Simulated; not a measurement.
# C₂H₈NO₂Sc: a spread of methods and bases, part 2 of 2

Gaussian basis; the settings change from run to run. The steps go on from the part before.

## 6. PBEsol/def2-TZVPP

This run has coordinates scaled by 1.12, D3(BJ) dispersion.

Input file in.yaml:

```yaml
crystal:
  periodic: [false, false, false]
  atoms:
    - {symbol: C, position_ang: [-0.626350, -1.622731, 0.896561]}
    - {symbol: N, position_ang: [0.208243, -0.378345, 0.294963]}
    - {symbol: C, position_ang: [1.765289, -0.447349, 0.716626]}
    - {symbol: Sc, position_ang: [-0.676806, 1.230333, -0.958665]}
    - {symbol: O, position_ang: [0.659224, 2.726629, -1.600993]}
    - {symbol: O, position_ang: [-2.739720, 1.055299, -1.346124]}
    - {symbol: H, position_ang: [-1.804712, -1.556238, 0.568376]}
    - {symbol: H, position_ang: [-0.188134, -2.705590, 0.499057]}
    - {symbol: H, position_ang: [-0.582776, -1.652688, 2.129377]}
    - {symbol: H, position_ang: [2.384556, 0.502562, 0.253120]}
    - {symbol: H, position_ang: [2.306181, -1.479772, 0.311448]}
    - {symbol: H, position_ang: [1.911355, -0.426860, 1.941730]}
    - {symbol: H, position_ang: [1.131901, 3.577519, -2.035895]}
    - {symbol: H, position_ang: [-3.748228, 1.177220, -1.669570]}
basis:
  gaussian: {orbitals: def2-TZVPP}
hamiltonian: {xc: {name: PBEsol}, dispersion: d3bj}
output: {forces: true}
```

Started as:

```console
dft run in.yaml --threads 4 --pin off --events-out ev --progress --plain --max-ram 11315MiB
```

Log, shortened:

```text
Functional definition: PBEsol
  name "PBEsol"
  cite "Perdew et al., Phys. Rev. Lett. 100, 136406 (2008) doi:10.1103/PhysRevLett.100.136406"
  cite "Perdew, Burke & Ernzerhof, Phys. Rev. Lett. 77, 3865 (1996) doi:10.1103/PhysRevLett.77.3865"
  parent pbesol
[...]
1728 factors; their error is unknown
[...]
mean field -28424.00793856 eV, -1044.5630252577 hartree, gradient 2.0e-5 eV, S^2 0.000000; 0 other end points of the search recorded, 0 dependent functions left out
[...]
reference -28424.00800843 eV, -1044.5630278253 hartree; 32, 32 occupied and 299, 299 virtual orbitals, 1728 factors
Total energy: -28424.11983447 eV, -1044.5671373563 hartree
Atom 0 at    -0.626350    -1.622731     0.896561 Å, force     0.319023     0.123188    -0.002231 eV/Å
Atom 1 at     0.208243    -0.378345     0.294963 Å, force     0.412234    -0.749835     0.583804 eV/Å
[...]
Atom 4 at     0.659224     2.726629    -1.600993 Å, force    -0.248446     0.575683    -0.432102 eV/Å
Atom 5 at    -2.739720     1.055299    -1.346124 Å, force    -0.356440     0.520650    -0.422723 eV/Å
Atom 6 at    -1.804712    -1.556238     0.568376 Å, force     2.782332     0.045139     0.644317 eV/Å
Atom 7 at    -0.188134    -2.705590     0.499057 Å, force    -0.890804     2.522441     0.824908 eV/Å
Atom 8 at    -0.582776    -1.652688     2.129377 Å, force    -0.015028     0.185770    -2.793236 eV/Å
Atom 9 at     2.384556     0.502562     0.253120 Å, force    -1.637209    -2.126840     0.977043 eV/Å
Atom 10 at     2.306181    -1.479772     0.311448 Å, force    -1.350597     2.296580     0.859418 eV/Å
Atom 11 at     1.911355    -0.426860     1.941730 Å, force    -0.474397    -0.040189    -2.758695 eV/Å
Atom 12 at     1.131901     3.577519    -2.035895 Å, force    -1.801176    -3.011463     1.508074 eV/Å
Atom 13 at    -3.748228     1.177220    -1.669570 Å, force     3.642895    -0.332433     1.098610 eV/Å
Dipole moment:    -0.037275     0.067377    -0.052544 e Å
```

It took 5.5 s on 4 threads of Arm Neoverse V1, shared host; peak memory 0.5 GiB.

Largest force 3.819 eV/Å, dipole 0.45 D.

## 7. PBE0/def2-SVPD

Options: a grid of angular degree 23, finite nuclei, D3(BJ) with three-body dispersion.

Input file in.yaml:

```yaml
crystal:
  periodic: [false, false, false]
  atoms:
    - {symbol: C, position_ang: [-0.559241, -1.448867, 0.800501]}
    - {symbol: N, position_ang: [0.185931, -0.337808, 0.263360]}
    - {symbol: C, position_ang: [1.576151, -0.399419, 0.639845]}
    - {symbol: Sc, position_ang: [-0.604291, 1.098512, -0.855951]}
    - {symbol: O, position_ang: [0.588593, 2.434490, -1.429458]}
    - {symbol: O, position_ang: [-2.446179, 0.942231, -1.201897]}
    - {symbol: H, position_ang: [-1.611350, -1.389499, 0.507478]}
    - {symbol: H, position_ang: [-0.167976, -2.415706, 0.445587]}
    - {symbol: H, position_ang: [-0.520336, -1.475614, 1.901230]}
    - {symbol: H, position_ang: [2.129068, 0.448716, 0.226000]}
    - {symbol: H, position_ang: [2.059090, -1.321225, 0.278079]}
    - {symbol: H, position_ang: [1.706567, -0.381125, 1.733688]}
    - {symbol: H, position_ang: [1.010626, 3.194214, -1.817764]}
    - {symbol: H, position_ang: [-3.346632, 1.051089, -1.490688]}
basis:
  gaussian: {orbitals: def2-SVPD, final_grid: {core_spheres: 8, valence_spheres: 7, degree: 23}, nuclear_model: gaussian}
hamiltonian: {xc: {name: PBE0}, dispersion: d3bjatm}
output: {forces: true}
```

Launched as before.

Log, shortened:

```text
Functional definition: PBE0
  name "PBE0"
  cite "Adamo & Barone, J. Chem. Phys. 110, 6158 (1999) doi:10.1063/1.478522"
  cite "Perdew, Burke & Ernzerhof, Phys. Rev. Lett. 77, 3865 (1996) doi:10.1103/PhysRevLett.77.3865"
  parent pbe
[...]
2044 factors; integrals over basis functions are off by at most 1.0e-3 eV
[...]
mean field -28471.08503301 eV, -1046.2930765684 hartree, gradient 5.5e-5 eV, S^2 0.000000; 0 other end points of the search recorded, 0 dependent functions left out
[...]
reference -28471.08507862 eV, -1046.2930782446 hartree; 32, 32 occupied and 172, 172 virtual orbitals, 2044 factors
Total energy: -28471.33596048 eV, -1046.3022979828 hartree
Atom 0 at    -0.559241    -1.448867     0.800501 Å, force     0.060431     0.194411    -0.110865 eV/Å
Atom 1 at     0.185931    -0.337808     0.263360 Å, force     0.015518    -0.028431     0.021993 eV/Å
[...]
Atom 4 at     0.588593     2.434490    -1.429458 Å, force     0.056512     0.043336    -0.014339 eV/Å
Atom 5 at    -2.446179     0.942231    -1.201897 Å, force    -0.069976    -0.018956    -0.004637 eV/Å
Atom 6 at    -1.611350    -1.389499     0.507478 Å, force    -0.214775     0.005706    -0.055734 eV/Å
Atom 7 at    -0.167976    -2.415706     0.445587 Å, force     0.075495    -0.189072    -0.068264 eV/Å
Atom 8 at    -0.520336    -1.475614     1.901230 Å, force     0.006901    -0.006458     0.214463 eV/Å
Atom 9 at     2.129068     0.448716     0.226000 Å, force     0.118508     0.169449    -0.080780 eV/Å
Atom 10 at     2.059090    -1.321225     0.278079 Å, force     0.095287    -0.179303    -0.069728 eV/Å
Atom 11 at     1.706567    -0.381125     1.733688 Å, force     0.026755     0.003246     0.212922 eV/Å
Atom 12 at     1.010626     3.194214    -1.817764 Å, force     0.021884     0.046538    -0.024763 eV/Å
Atom 13 at    -3.346632     1.051089    -1.490688 Å, force    -0.052913     0.009918    -0.019235 eV/Å
Dipole moment:    -0.074446     0.134935    -0.105191 e Å
```

Wall time 5.5 s (4 threads of Arm Neoverse V1, shared host); peak memory 0.69 GiB.

Largest force 0.232 eV/Å, dipole 0.90 D.

## 8. rPW86-PBE/def2-mTZVP

Set apart from the defaults: rVV10 dispersion, relativity set to none, the search for lower states set to full.

Changes to in.yaml since step 7:

```diff
@@ -18,4 +18,5 @@
 basis:
-  gaussian: {orbitals: def2-SVPD, final_grid: {core_spheres: 8, valence_spheres: 7, degree: 23}, nuclear_model: gaussian}
-hamiltonian: {xc: {name: PBE0}, dispersion: d3bjatm}
+  gaussian: {orbitals: def2-mTZVP}
+hamiltonian: {xc: {name: rPW86-PBE}, dispersion: rvv10, pseudopotentials: {relativity: none}}
+scf: {lower_state_search: full}
 output: {forces: true}
```

Same command.

Log, shortened:

```text
Functional definition: rPW86-PBE+rVV10
  name "rPW86-PBE+rVV10"
  cite "Murray, Lee & Langreth, J. Chem. Theory Comput. 5, 2754 (2009) doi:10.1021/ct900365q"
  cite "Perdew, Burke & Ernzerhof, Phys. Rev. Lett. 77, 3865 (1996) doi:10.1103/PhysRevLett.77.3865"
  cite "Vydrov & Van Voorhis, J. Chem. Phys. 133, 244103 (2010) doi:10.1063/1.3521275"
  cite "Sabatini, Gorni & de Gironcoli, Phys. Rev. B 87, 041108(R) (2013) doi:10.1103/PhysRevB.87.041108"
  parent "pbe"
[...]
1584 factors; their error is unknown
[...]
mean field -28518.36908702 eV, -1048.0307335030 hartree, gradient 2.2e-5 eV, S^2 0.000000; 3 other end points of the search recorded, 0 dependent functions left out
[...]
reference -28518.36922117 eV, -1048.0307384332 hartree; 32, 32 occupied and 130, 130 virtual orbitals, 1584 factors
Total energy: -28518.36922117 eV, -1048.0307384332 hartree
[...]
Atom 4 at     0.588593     2.434490    -1.429458 Å, force     0.097084    -0.268861     0.197139 eV/Å
Atom 5 at    -2.446179     0.942231    -1.201897 Å, force     0.177258    -0.228922     0.190951 eV/Å
Atom 6 at    -1.611350    -1.389499     0.507478 Å, force    -0.160516    -0.002942    -0.037011 eV/Å
Atom 7 at    -0.167976    -2.415706     0.445587 Å, force     0.058966    -0.184664    -0.046806 eV/Å
Atom 8 at    -0.520336    -1.475614     1.901230 Å, force    -0.000293    -0.026826     0.197556 eV/Å
Atom 9 at     2.129068     0.448716     0.226000 Å, force     0.094827     0.122496    -0.056193 eV/Å
Atom 10 at     2.059090    -1.321225     0.278079 Å, force     0.104352    -0.162315    -0.050180 eV/Å
Atom 11 at     1.706567    -0.381125     1.733688 Å, force     0.045130    -0.004541     0.194099 eV/Å
Atom 12 at     1.010626     3.194214    -1.817764 Å, force     0.353077     0.694779    -0.363105 eV/Å
Atom 13 at    -3.346632     1.051089    -1.490688 Å, force    -0.804702     0.125112    -0.276049 eV/Å
Dipole moment:    -0.075055     0.136064    -0.106071 e Å
```

Wall time 24 s (4 threads of Arm Neoverse V1, shared host); peak memory 0.54 GiB.

Largest force 0.860 eV/Å, dipole 0.90 D.

## 9. wB97X-V/def2-SVP

This run has multiplicity 3, atoms shaken by 0.03 Å, the search for lower states set to light.

Input file in.yaml:

```yaml
crystal:
  periodic: [false, false, false]
  atoms:
    - {symbol: C, position_ang: [-0.568163, -1.412977, 0.836303]}
    - {symbol: N, position_ang: [0.146521, -0.388014, 0.300107]}
    - {symbol: C, position_ang: [1.571428, -0.400615, 0.588621]}
    - {symbol: Sc, position_ang: [-0.583288, 1.109557, -0.836702]}
    - {symbol: O, position_ang: [0.595724, 2.398766, -1.418166]}
    - {symbol: O, position_ang: [-2.466242, 0.992412, -1.210416]}
    - {symbol: H, position_ang: [-1.662087, -1.376597, 0.455269]}
    - {symbol: H, position_ang: [-0.198185, -2.384824, 0.492584]}
    - {symbol: H, position_ang: [-0.586418, -1.465569, 1.911003]}
    - {symbol: H, position_ang: [2.170826, 0.457367, 0.243951]}
    - {symbol: H, position_ang: [2.045494, -1.288401, 0.318699]}
    - {symbol: H, position_ang: [1.667155, -0.350091, 1.737960]}
    - {symbol: H, position_ang: [1.005139, 3.200851, -1.862085]}
    - {symbol: H, position_ang: [-3.366154, 1.034899, -1.450962]}
basis:
  gaussian: {orbitals: def2-SVP}
magnetization: {spin_polarized: true, initial_magnetization: 2}
hamiltonian: {xc: {name: wB97X-V}}
scf: {lower_state_search: light}
```

The command is unchanged.

Log, shortened:

```text
Functional definition: wB97X-V
  name "wB97X-V"
  cite "Mardirossian & Head-Gordon, Phys. Chem. Chem. Phys. 16, 9904 (2014) doi:10.1039/C3CP54374A"
  cite "Becke, J. Chem. Phys. 107, 8554 (1997) doi:10.1063/1.475007"
  cite "Vydrov & Van Voorhis, J. Chem. Phys. 133, 244103 (2010) doi:10.1063/1.3521275"
[...]
      + integral(e_c_pw_opposite_spin*poly(b97_u_opposite, cos0, cos1)) + vv10(b, c)
1455 factors; integrals over basis functions are off by at most 1.4e-3 eV
358 factors; integrals over basis functions are off by at most 7.9e-6 eV
[...]
mean field -28474.76312709 eV, -1046.4282440330 hartree, gradient 5.1e-5 eV, S^2 2.004564; 2 other end points of the search recorded, 0 dependent functions left out
reference -28474.76313216 eV, -1046.4282442191 hartree; 33, 31 occupied and 108, 110 virtual orbitals, 1455 factors
Total energy: -28474.76313216 eV, -1046.4282442191 hartree
```

Wall time 30 s (4 threads of Arm Neoverse V1, shared host); peak memory 0.88 GiB.

⟨S²⟩ 2.005.

## 10. The runs in one table

```
               level  charge  multiplicity  geometry  functions  energy (eV)     time
       B97/def2-TZVP       0             3    shaken        248   -28482.032  4.8 min
      r2SCAN/pcseg-2       1             2   relaxed        318   -28483.580     29 s
B2GP-PLYP/def2-TZVPD       0             1   relaxed        311   -28482.506     46 s
   wB97X-V/def2-TZVP      -1             2   relaxed        248   -28490.025     30 s
   PBEsol/def2-TZVPP       0             1    scaled        331   -28424.120    5.5 s
      PBE0/def2-SVPD       0             1   relaxed        204   -28471.336    5.5 s
rPW86-PBE/def2-mTZVP       0             1   relaxed        162   -28518.369     24 s
    wB97X-V/def2-SVP       0             3    shaken        141   -28474.763     30 s
```

## 11. Summary of results

This closing draws on all 2 parts.

| quantity | value |
| --- | --- |
| runs | 8 |
| quickest | PBEsol/def2-TZVPP, 5.5 s |
| slowest | B97/def2-TZVP, 4.8 min |
| spread of total energies, same state and geometry | 47.0 eV |
| dipole, same state and geometry | 0.90 to 0.97 D |

In words: B97/def2-TZVP took 52 times as long as PBEsol/def2-TZVPP. The jobs differ in tasks and options as well as level. Total energies at one charge and spin differ by 47 eV between levels, so only differences within one level mean anything. At that geometry and state the dipole changes by 9 % between the lowest and highest value.
